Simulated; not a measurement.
# C4H12AgOP: a spread of methods and bases, part 2 of 2

Gaussian basis; the settings change from run to run. The steps go on from the part before.

### 7 B97/def2-TZVP

Set apart from the defaults: atoms shaken by 0.08 Å.

The input, in.yaml:

```yaml
crystal:
  periodic: [false, false, false]
  atoms:
    - {symbol: C, position_ang: [3.745405, -0.656257, 1.481993]}
    - {symbol: O, position_ang: [2.836947, -1.359475, 1.182642]}
    - {symbol: Ag, position_ang: [1.090078, -0.673507, 0.470960]}
    - {symbol: P, position_ang: [-0.911327, 0.011767, -0.411348]}
    - {symbol: C, position_ang: [-0.897385, 0.451765, -2.147646]}
    - {symbol: C, position_ang: [-2.397596, -1.173760, -0.113962]}
    - {symbol: C, position_ang: [-1.380638, 1.595889, 0.339916]}
    - {symbol: H, position_ang: [4.461949, -0.214400, 0.791557]}
    - {symbol: H, position_ang: [3.775675, 0.041306, 2.255995]}
    - {symbol: H, position_ang: [4.800100, -1.374777, 1.961433]}
    - {symbol: H, position_ang: [-0.869715, -0.501921, -2.663255]}
    - {symbol: H, position_ang: [-1.762358, 0.613121, -2.476962]}
    - {symbol: H, position_ang: [-0.275914, 1.039275, -2.425765]}
    - {symbol: H, position_ang: [-3.309242, -0.695205, -0.417626]}
    - {symbol: H, position_ang: [-2.076715, -2.077735, -0.575941]}
    - {symbol: H, position_ang: [-2.376572, -1.278690, 1.040761]}
    - {symbol: H, position_ang: [-0.576975, 2.347416, 0.014799]}
    - {symbol: H, position_ang: [-1.580840, 1.510754, 1.373480]}
    - {symbol: H, position_ang: [-2.320509, 1.881263, -0.008242]}
basis:
  gaussian: {orbitals: def2-TZVP}
hamiltonian: {xc: {name: B97}}
output: {forces: true}
```

The run is started by

```console
> dft run in.yaml --threads 4 --pin off --events-out ev --progress --plain --max-ram 66560MiB --backend cuda --devices 0, --max-vram 37GiB
```

Output:

```text
Functional definition: B97
  name "B97"
  cite "Becke, J. Chem. Phys. 107, 8554 (1997) doi:10.1063/1.475007"
  parameter cx = 0.1943
  parameter cx0 = 0.8094
  parameter cx1 = 0.5073
  parameter cx2 = 0.7481
  parameter css0 = 0.1737
  parameter css1 = 2.3487
  parameter css2 = -2.4868
  parameter cos0 = 0.9454
  parameter cos1 = 0.7471
  parameter cos2 = -4.5961
  exchange = spin_sum(e_x_unif_s*poly(b97_u_x, cx0, cx1, cx2)) + cx*exact_x
  correlation = spin_sum(e_c_pw_same_spin*poly(b97_u_same, css0, css1, css2))
      + integral(e_c_pw_opposite_spin*poly(b97_u_opposite, cos0, cos1, cos2))
2039 factors; their error is unknown
mean field evaluation 1: about -19653.7404 eV, gradient 1.0e2 eV
mean field evaluation 2: about -19526.3888 eV, gradient 2.3e2 eV
mean field evaluation 4: about -19676.0521 eV, gradient 7.9e0 eV
mean field evaluation 8: about -19676.2452 eV, gradient 2.4e-1 eV
mean field evaluation 16: about -19676.2557 eV, gradient 4.5e-3 eV
mean field -19676.25565066 eV, -723.0890581168 hartree, gradient 2.2e-5 eV, S^2 0.000000; 0 other end points of the search recorded, 0 dependent functions left out
the calculation of the forces begins
reference -19676.25569232 eV, -723.0890596478 hartree; 39, 39 occupied and 265, 265 virtual orbitals, 2039 factors
Total energy: -19676.25569232 eV, -723.0890596478 hartree
Atom 0 at     3.745405    -0.656257     1.481993 Å, force    11.895125     2.334093     2.960086 eV/Å
Atom 1 at     2.836947    -1.359475     1.182642 Å, force    -8.408153    -5.501596    -2.757271 eV/Å
Atom 2 at     1.090078    -0.673507     0.470960 Å, force    -0.048003    -0.310184    -0.166389 eV/Å
Atom 3 at    -0.911327     0.011767    -0.411348 Å, force    -0.494696    -0.367001     1.073219 eV/Å
Atom 4 at    -0.897385     0.451765    -2.147646 Å, force    -2.097215    -9.768465     4.816895 eV/Å
Atom 5 at    -2.397596    -1.173760    -0.113962 Å, force     2.058586     1.877285     2.309396 eV/Å
Atom 6 at    -1.380638     1.595889     0.339916 Å, force     1.734975     0.405962    -0.945177 eV/Å
Atom 7 at     4.461949    -0.214400     0.791557 Å, force    -0.224637     0.618171    -1.696668 eV/Å
Atom 8 at     3.775675     0.041306     2.255995 Å, force    -1.025126     1.687619     2.085494 eV/Å
Atom 9 at     4.800100    -1.374777     1.961433 Å, force    -1.804583     0.879887    -0.373053 eV/Å
Atom 10 at    -0.869715    -0.501921    -2.663255 Å, force     1.359703    -0.614068    -0.307425 eV/Å
Atom 11 at    -1.762358     0.613121    -2.476962 Å, force    -7.568379     2.744021    -2.173464 eV/Å
Atom 12 at    -0.275914     1.039275    -2.425765 Å, force     7.972373     7.189709    -3.317580 eV/Å
Atom 13 at    -3.309242    -0.695205    -0.417626 Å, force    -0.594512    -0.203733    -0.422866 eV/Å
Atom 14 at    -2.076715    -2.077735    -0.575941 Å, force    -0.415878    -0.918405    -0.414540 eV/Å
Atom 15 at    -2.376572    -1.278690     1.040761 Å, force    -0.188571    -0.077864    -1.851840 eV/Å
Atom 16 at    -0.576975     2.347416     0.014799 Å, force    -1.200195    -0.850471     0.930920 eV/Å
Atom 17 at    -1.580840     1.510754     1.373480 Å, force     0.706673     0.035074     1.512843 eV/Å
Atom 18 at    -2.320509     1.881263    -0.008242 Å, force    -1.657486     0.839965    -1.262581 eV/Å
Dipole moment:    -2.023174     0.680506    -0.845142 e Å
```

It took 6 s on 1 × H100 (card shared with other runs) with 4 threads of AMD EPYC 7R13, shared host; peak host memory 0.98 GiB.

Largest force 12.478 eV/Å, dipole 11.03 D.

### 8 r2SCAN50/def2-TZVP

Options: multiplicity 3, D4 dispersion, high accuracy.

The input, in.yaml:

```yaml
crystal:
  periodic: [false, false, false]
  atoms:
    - {symbol: C, position_ang: [3.928041, -0.723965, 1.545115]}
    - {symbol: O, position_ang: [2.800175, -1.464897, 1.243120]}
    - {symbol: Ag, position_ang: [1.115396, -0.695527, 0.510942]}
    - {symbol: P, position_ang: [-0.876850, 0.064735, -0.333485]}
    - {symbol: C, position_ang: [-0.909282, 0.359403, -2.128714]}
    - {symbol: C, position_ang: [-2.305139, -1.032299, -0.073741]}
    - {symbol: C, position_ang: [-1.447759, 1.650829, 0.350753]}
    - {symbol: H, position_ang: [4.363877, -0.201182, 0.674334]}
    - {symbol: H, position_ang: [3.760603, 0.046750, 2.319390]}
    - {symbol: H, position_ang: [4.718877, -1.386090, 1.934906]}
    - {symbol: H, position_ang: [-0.676879, -0.568847, -2.652781]}
    - {symbol: H, position_ang: [-1.887362, 0.723374, -2.453445]}
    - {symbol: H, position_ang: [-0.145872, 1.094017, -2.389160]}
    - {symbol: H, position_ang: [-3.216284, -0.603110, -0.498091]}
    - {symbol: H, position_ang: [-2.110441, -1.998921, -0.540725]}
    - {symbol: H, position_ang: [-2.447063, -1.196135, 0.995477]}
    - {symbol: H, position_ang: [-0.698036, 2.419835, 0.158796]}
    - {symbol: H, position_ang: [-1.567110, 1.557693, 1.431161]}
    - {symbol: H, position_ang: [-2.398901, 1.954328, -0.093870]}
basis:
  gaussian: {orbitals: def2-TZVP}
magnetization: {spin_polarized: true, initial_magnetization: 2}
hamiltonian: {xc: {name: r2SCAN50}, dispersion: d4}
accuracy: high
output: {forces: true}
```

Launched as before.

Output:

```text
Functional definition: r2SCAN50
  name "r2SCAN50"
  cite "Bursch, Neugebauer, Ehlert & Grimme, J. Chem. Phys. 156, 134105 (2022) doi:10.1063/5.0086040"
  cite "Furness, Kaplan, Ning, Perdew & Sun, J. Phys. Chem. Lett. 11, 8208 (2020) doi:10.1021/acs.jpclett.0c02405"
  cite "Furness, Kaplan, Ning, Perdew & Sun, J. Phys. Chem. Lett. 11, 9248 (2020) doi:10.1021/acs.jpclett.0c03077"
  parent r2scan
  parameter a = 0.5
  parameter k0 = 0.174
  parameter k1 = 0.065
  parameter a1 = 4.9479
  exchange = (1 - a)*r2scan_x(k0 = k0, k1 = k1, a1 = a1) + a*exact_x
  correlation = r2scan_c
5892 factors; integrals over basis functions are off by at most 3.1e-7 eV
mean field evaluation 1: about -19657.8055 eV, gradient 5.3e1 eV
mean field evaluation 2: about -19591.3580 eV, gradient 1.2e2 eV
mean field evaluation 4: about -19670.5874 eV, gradient 5.2e0 eV
mean field evaluation 8: about -19671.8214 eV, gradient 1.7e0 eV
mean field evaluation 16: about -19672.2853 eV, gradient 2.4e-1 eV
mean field evaluation 32: about -19672.2953 eV, gradient 3.6e-2 eV
mean field evaluation 64: about -19672.4260 eV, gradient 4.6e-1 eV
mean field -19672.43462839 eV, -722.9486381383 hartree, gradient 5.8e-8 eV, S^2 2.012101; 6 other end points of the search recorded, 0 dependent functions left out
the calculation of the forces begins
reference -19672.43463234 eV, -722.9486382835 hartree; 40, 38 occupied and 264, 266 virtual orbitals, 5892 factors
Total energy: -19672.59961496 eV, -722.9547012829 hartree
Atom 0 at     3.928041    -0.723965     1.545115 Å, force     1.379270    -0.621741     0.600082 eV/Å
Atom 1 at     2.800175    -1.464897     1.243120 Å, force     2.540496    -0.459132     0.995223 eV/Å
Atom 2 at     1.115396    -0.695527     0.510942 Å, force    -0.895291     1.898572    -0.655815 eV/Å
Atom 3 at    -0.876850     0.064735    -0.333485 Å, force    -0.830106    -0.314195    -0.347624 eV/Å
Atom 4 at    -0.909282     0.359403    -2.128714 Å, force     0.072810     0.009954    -0.073257 eV/Å
Atom 5 at    -2.305139    -1.032299    -0.073741 Å, force    -0.539582     0.141472    -0.162615 eV/Å
Atom 6 at    -1.447759     1.650829     0.350753 Å, force     0.053821     0.013877     0.053664 eV/Å
Atom 7 at     4.363877    -0.201182     0.674334 Å, force    -0.902228    -0.163964     0.177954 eV/Å
Atom 8 at     3.760603     0.046750     2.319390 Å, force    -0.596193    -0.290084    -0.659270 eV/Å
Atom 9 at     4.718877    -1.386090     1.934906 Å, force    -0.474919     0.115191    -0.192292 eV/Å
Atom 10 at    -0.676879    -0.568847    -2.652781 Å, force    -0.087866     0.234891     0.137499 eV/Å
Atom 11 at    -1.887362     0.723374    -2.453445 Å, force     0.272681    -0.099086     0.131696 eV/Å
Atom 12 at    -0.145872     1.094017    -2.389160 Å, force    -0.195609    -0.200822     0.108601 eV/Å
Atom 13 at    -3.216284    -0.603110    -0.498091 Å, force     0.042607    -0.216995     0.162982 eV/Å
Atom 14 at    -2.110441    -1.998921    -0.540725 Å, force    -0.026498     0.310591     0.105785 eV/Å
Atom 15 at    -2.447063    -1.196135     0.995477 Å, force     0.040304     0.072243    -0.281134 eV/Å
Atom 16 at    -0.698036     2.419835     0.158796 Å, force    -0.143546    -0.283907     0.074455 eV/Å
Atom 17 at    -1.567110     1.557693     1.431161 Å, force     0.061108     0.023215    -0.257296 eV/Å
Atom 18 at    -2.398901     1.954328    -0.093870 Å, force     0.228739    -0.170080     0.081363 eV/Å
Dipole moment:    -0.376816    -0.324307    -0.095382 e Å
```

Run time: 34 s. Hardware: 1 × H100 (card shared with other runs) with 4 threads of AMD EPYC 7R13, shared host; peak host memory 1.8 GiB.

Largest force 2.767 eV/Å, dipole 2.43 D, ⟨S²⟩ 2.012.

### 9 The runs in one table

```
             level  charge  multiplicity               geometry  functions  energy (eV)   time
     PBEsol/STO-3G       0             3                relaxed         73  -155454.943   11 s
SVWN5/x2c-TZVPPall       0             1                relaxed        444  -160111.744    6 s
   PBE/def2-mTZVPP       0             1                relaxed        220   -19670.305  3.1 s
    PBE0/def2-TZVP       0             1                 shaken        304   -19671.907    4 s
  revPBE/def2-SVPD      -1             2  relaxed, point charge        257   -19671.459   17 s
     B97/def2-TZVP       0             1                 shaken        304   -19676.256    6 s
r2SCAN50/def2-TZVP       0             3                relaxed        304   -19672.600   34 s
```

### 10 Outcome

This closing draws on all 2 parts.

| quantity | value |
| --- | --- |
| runs | 7 |
| quickest | PBE/def2-mTZVPP, 3.1 s |
| slowest | r2SCAN50/def2-TZVP, 34 s |
| spread of total energies, same state and geometry | 140441.4 eV |
| dipole, same state and geometry | 7.99 to 8.03 D |

In words: Run time spans a factor of 11, from PBE/def2-mTZVPP to r2SCAN50/def2-TZVP. The jobs differ in tasks and options as well as level. The totals spread over 140441 eV; they can't be compared across methods or bases. At the PBE0-D4/def2-TZVP geometry and in the same state, runs without warnings or point charges leave forces up to 0.70 eV/Å (PBE/def2-mTZVPP), against 12.5 eV/Å where the atoms were moved.
